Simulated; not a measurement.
# The first electron to leave Tb²⁺

Tb²⁺ stands in [Xe] 4f9. From which sub-shell is an electron easiest to take? Each removal is a run of its own. The parent's configuration is the lowest that an earlier search found at this level.

The numbers are computed with a radial shooting solver on a logarithmic mesh, Libxc functionals (scalar-relativistic Kohn-Sham, PBE, spin-polarised, spherical densities, finite nucleus; open shells are filled with parallel spins first), except any that are marked as measured or tabulated.

5 further runs of the same task are left out: 2 that didn't finish, 3 set aside as unsound or not needed.

## (1) The system

```
element            : terbium (Z = 65)
charge             : +2
electrons          : 63
configuration      : [Xe] 4f9
nuclear rms radius : 5.06 fm
```

The outer shells:

Tb²⁺
```
[Xe] core
4f [↑↓][↑↓][↑ ][↑ ][↑ ][↑ ][↑ ]
```

In the logs a row gives level, spin channel, occupation and eigenvalue; Etot, Ekin, Encl (electron-nucleus), Eh (Hartree) and Exc are energies, all in hartree; err is the last residual, it the number of iterations.

## (2) The parent, Tb²⁺

The parent was computed earlier with the same settings: E = -11707.533947 hartree. Its outer levels (eV):

```
  level  occupation  energy (eV)
  4d up           5      -162.26
4d down           5      -158.11
  5s up           1      -62.310
5s down           1      -60.121
  5p up           3      -39.356
5p down           3      -37.760
  4f up           7      -18.232
4f down           2      -14.636
```

## (3) Remove 4f: [Xe] 4f8

The run's settings:

```text
Z 65
configuration [Xe] 4f8
relativity scalar-relativistic
functional pbe,pbe
spin polarised
nucleus finite rms 5.06 fm
c 137.035999084
```

The log of the run:

```text
1s      1   1.0000       -1906.66669381
2s      1   1.0000        -317.04901971
2p      1   3.0000        -281.87758415
3s      1   1.0000         -71.28816182
3p      1   3.0000         -60.43883404
3d      1   5.0000         -46.28638771
4s      1   1.0000         -15.14580201
4p      1   3.0000         -11.56885512
4d      1   5.0000          -6.65642862
4f      1   7.0000          -1.32346553
5s      1   1.0000          -2.84993350
5p      1   3.0000          -1.96764272
1s      2   1.0000       -1906.66669197
2s      2   1.0000        -317.04729086
2p      2   3.0000        -281.87637486
3s      2   1.0000         -71.20111834
3p      2   3.0000         -60.35214900
3d      2   5.0000         -46.22010749
4s      2   1.0000         -14.94832434
4p      2   3.0000         -11.37328040
4d      2   5.0000          -6.46332490
4f      2   1.0000          -1.15098975
5s      2   1.0000          -2.75255415
5p      2   3.0000          -1.89623408
Etot -11706.697424135384
Ekin 12598.115423526997
Encl -28536.543065856997
Eh 4486.888201210357
Exc -255.1579830157412
err 2.6298400160413044e-09
it 16
```

E − E(parent) = 22.763 eV.

## (4) Remove 5p: [Kr] 4d10 4f9 5s2 5p5

Input: that of step 3 with these lines changed.

```diff
@@ -1,3 +1,3 @@
 Z 65
-configuration [Xe] 4f8
+configuration [Kr] 4d10 4f9 5s2 5p5
 relativity scalar-relativistic
```

The log of the run:

```text
1s      1   1.0000       -1906.54726757
2s      1   1.0000        -316.89604110
2p      1   3.0000        -281.72954517
3s      1   1.0000         -71.08710736
3p      1   3.0000         -60.23880191
3d      1   5.0000         -46.09177839
4s      1   1.0000         -14.95059915
4p      1   3.0000         -11.38060430
4d      1   5.0000          -6.47943412
4f      1   7.0000          -1.18377841
5s      1   1.0000          -2.80375122
5p      1   3.0000          -1.93933296
1s      2   1.0000       -1906.54471015
2s      2   1.0000        -316.89343150
2p      2   3.0000        -281.72647341
3s      2   1.0000         -71.01704704
3p      2   3.0000         -60.16872009
3d      2   5.0000         -46.03776355
4s      2   1.0000         -14.79057068
4p      2   3.0000         -11.22169072
4d      2   5.0000          -6.32083394
4f      2   2.0000          -1.03466342
5s      2   1.0000          -2.68770838
5p      2   2.0000          -1.84306473
Etot -11705.921844206505
Ekin 12597.134677034897
Encl -28543.97928865977
Eh 4496.261687603861
Exc -255.33892018549176
err 1.5621336468872827e-09
it 16
```

E − E(parent) = 43.868 eV.

## (5) Remove 5s: [Kr] 4d10 4f9 5s1 5p6

The run's settings:

```text
Z 65
configuration [Kr] 4d10 4f9 5s1 5p6
relativity scalar-relativistic
functional pbe,pbe
spin polarised
nucleus finite rms 5.06 fm
c 137.035999084
```

The log of the run:

```text
1s      1   1.0000       -1906.59437909
2s      1   1.0000        -316.93989116
2p      1   3.0000        -281.77288935
3s      1   1.0000         -71.12846993
3p      1   3.0000         -60.28006617
3d      1   5.0000         -46.13329779
4s      1   1.0000         -14.99471772
4p      1   3.0000         -11.42518832
4d      1   5.0000          -6.52436205
4f      1   7.0000          -1.22447727
5s      1   1.0000          -2.83420418
5p      1   3.0000          -1.96252668
1s      2   1.0000       -1906.59043196
2s      2   1.0000        -316.93610989
2p      2   3.0000        -281.76943691
3s      2   1.0000         -71.05669669
3p      2   3.0000         -60.20848787
3d      2   5.0000         -46.07801984
4s      2   1.0000         -14.83160231
4p      2   3.0000         -11.26267978
4d      2   5.0000          -6.36084446
4f      2   2.0000          -1.06937770
5s      2   0.0000          -2.71332320
5p      2   3.0000          -1.86717742
Etot -11705.076698769608
Ekin 12596.0276817934
Encl -28539.5934029536
Eh 4493.781300312881
Exc -255.29227792228767
err 1.808455943326743e-09
it 16
```

E − E(parent) = 66.865 eV.

## (6) Remove 4d: [Kr] 4d9 4f9 5s2 5p6

The run's settings:

```text
Z 65
configuration [Kr] 4d9 4f9 5s2 5p6
relativity scalar-relativistic
functional pbe,pbe
spin polarised
nucleus finite rms 5.06 fm
c 137.035999084
```

The log of the run:

```text
1s      1   1.0000       -1906.93353292
2s      1   1.0000        -317.30005226
2p      1   3.0000        -282.13459198
3s      1   1.0000         -71.40552837
3p      1   3.0000         -60.55875304
3d      1   5.0000         -46.42624522
4s      1   1.0000         -15.22821181
4p      1   3.0000         -11.64771552
4d      1   5.0000          -6.72986641
4f      1   7.0000          -1.37183014
5s      1   1.0000          -2.85998016
5p      1   3.0000          -1.97302612
1s      2   1.0000       -1906.93315502
2s      2   1.0000        -317.27726125
2p      2   3.0000        -282.11665097
3s      2   1.0000         -71.32135339
3p      2   3.0000         -60.47364652
3d      2   5.0000         -46.35212643
4s      2   1.0000         -15.00970692
4p      2   3.0000         -11.43227342
4d      2   4.0000          -6.51949560
4f      2   2.0000          -1.19239620
5s      2   1.0000          -2.77249409
5p      2   3.0000          -1.91062928
Etot -11701.385438478439
Ekin 12592.729274564717
Encl -28519.55228229131
Eh 4480.316624506343
Exc -254.87905525818937
err 2.6577575304546256e-09
it 16
```

E − E(parent) = 167.31 eV.

## (7) Ion rearranged (move 4f to 6s after a removal): [Xe] 4f7 6s1

The run's settings:

```text
Z 65
configuration [Xe] 4f7 6s1
relativity scalar-relativistic
functional pbe,pbe
spin polarised
nucleus finite rms 5.06 fm
c 137.035999084
```

The log of the run:

```text
1s      1   1.0000       -1907.06498990
2s      1   1.0000        -317.47577224
2p      1   3.0000        -282.30037842
3s      1   1.0000         -71.76128526
3p      1   3.0000         -60.91111681
3d      1   5.0000         -46.75316491
4s      1   1.0000         -15.60547774
4p      1   3.0000         -12.02041073
4d      1   5.0000          -7.09527044
4f      1   7.0000          -1.72070739
5s      1   1.0000          -3.11802782
5p      1   3.0000          -2.19858424
6s      1   1.0000          -0.94867889
1s      2   1.0000       -1907.06428611
2s      2   1.0000        -317.47309740
2p      2   3.0000        -282.29838135
3s      2   1.0000         -71.65213872
3p      2   3.0000         -60.80242204
3d      2   5.0000         -46.66992252
4s      2   1.0000         -15.36048674
4p      2   3.0000         -11.77812245
4d      2   5.0000          -6.85639840
4f      2   0.0000          -1.50172761
5s      2   1.0000          -2.99889389
5p      2   3.0000          -2.10700418
6s      2   0.0000          -0.89058795
Etot -11706.271828902165
Ekin 12597.969965066804
Encl -28511.401921552813
Eh 4461.824131391148
Exc -254.6640038073037
err 5.262569887608816e-09
it 16
```

E − E(parent) = 34.344 eV.

## (8) Ion rearranged (move 4f to 6p after a removal): [Xe] 4f7 6p1

Input: that of step 7 with these lines changed.

```diff
@@ -1,3 +1,3 @@
 Z 65
-configuration [Xe] 4f7 6s1
+configuration [Xe] 4f7 6p1
 relativity scalar-relativistic
```

The log of the run:

```text
1s      1   1.0000       -1907.10793314
2s      1   1.0000        -317.51858330
2p      1   3.0000        -282.34319647
3s      1   1.0000         -71.80403870
3p      1   3.0000         -60.95388695
3d      1   5.0000         -46.79598126
4s      1   1.0000         -15.64838111
4p      1   3.0000         -12.06328474
4d      1   5.0000          -7.13806723
4f      1   7.0000          -1.76308593
5s      1   1.0000          -3.15943249
5p      1   3.0000          -2.23755129
6p      1   1.0000          -0.75511723
1s      2   1.0000       -1907.10743414
2s      2   1.0000        -317.51610961
2p      2   3.0000        -282.34121803
3s      2   1.0000         -71.69498780
3p      2   3.0000         -60.84523719
3d      2   5.0000         -46.71278790
4s      2   1.0000         -15.40346545
4p      2   3.0000         -11.82112802
4d      2   5.0000          -6.89943394
4f      2   0.0000          -1.54455980
5s      2   1.0000          -3.04135476
5p      2   3.0000          -2.14841915
6p      2   0.0000          -0.69639777
Etot -11706.054824164548
Ekin 12597.705696178746
Encl -28508.33250248951
Eh 4459.19295542603
Exc -254.62097327981385
err 1.1614329838731511e-08
it 16
```

E − E(parent) = 40.249 eV.

## (9) Ion rearranged (move 4f to 5d after a removal): [Xe] 4f7 5d1

Input: that of step 8 with these lines changed.

```diff
@@ -1,3 +1,3 @@
 Z 65
-configuration [Xe] 4f7 6p1
+configuration [Xe] 4f7 5d1
 relativity scalar-relativistic
```

The log of the run:

```text
1s      1   1.0000       -1906.94485456
2s      1   1.0000        -317.35153506
2p      1   3.0000        -282.17600471
3s      1   1.0000         -71.64019657
3p      1   3.0000         -60.79003549
3d      1   5.0000         -46.63160440
4s      1   1.0000         -15.48555210
4p      1   3.0000         -11.90017762
4d      1   5.0000          -6.97455927
4f      1   7.0000          -1.60228491
5s      1   1.0000          -3.00966992
5p      1   3.0000          -2.10000133
5d      1   1.0000          -1.00582351
1s      2   1.0000       -1906.94495458
2s      2   1.0000        -317.34759200
2p      2   3.0000        -282.17312317
3s      2   1.0000         -71.53128397
3p      2   3.0000         -60.68149041
3d      2   5.0000         -46.54786561
4s      2   1.0000         -15.24024737
4p      2   3.0000         -11.65776839
4d      2   5.0000          -6.73553494
4f      2   0.0000          -1.38138007
5s      2   1.0000          -2.87884929
5p      2   3.0000          -1.99464037
5d      2   0.0000          -0.93995981
Etot -11706.396854972958
Ekin 12597.989934490213
Encl -28518.77486833057
Eh 4469.238530657178
Exc -254.85045178978038
err 4.9207392740177295e-09
it 16
```

E − E(parent) = 30.942 eV.

## (10) All runs together

```
                                          case    final configuration  Δ-SCF (eV)  −ε of the level emptied (eV)
                                     remove 4f               [Xe] 4f8      22.763                        14.636
ion rearranged (move 4f to 5d after a removal)           [Xe] 4f7 5d1      30.942                             -
ion rearranged (move 4f to 6s after a removal)           [Xe] 4f7 6s1      34.344                             -
ion rearranged (move 4f to 6p after a removal)           [Xe] 4f7 6p1      40.249                             -
                                     remove 5p  [Kr] 4d10 4f9 5s2 5p5      43.868                        37.760
                                     remove 5s  [Kr] 4d10 4f9 5s1 5p6      66.865                        60.121
                                     remove 4d   [Kr] 4d9 4f9 5s2 5p6      167.31                        158.11
```

**Reading.** The 4f electron leaves first, at 22.763 eV; the next cheapest, 5p, costs 43.868 eV. 4f is also the highest occupied level of the parent. NIST lists 21.82 eV (semi-empirical), between the same two configurations. Open shells are spherical and high-spin; term and fine-structure splittings are not resolved. Spin-orbit splitting is averaged out at the scalar-relativistic level.

Run times: 8 timed runs behind this needed 0.38 to 0.5 s of wall time each (median 0.4 s), on one thread (processor not recorded).
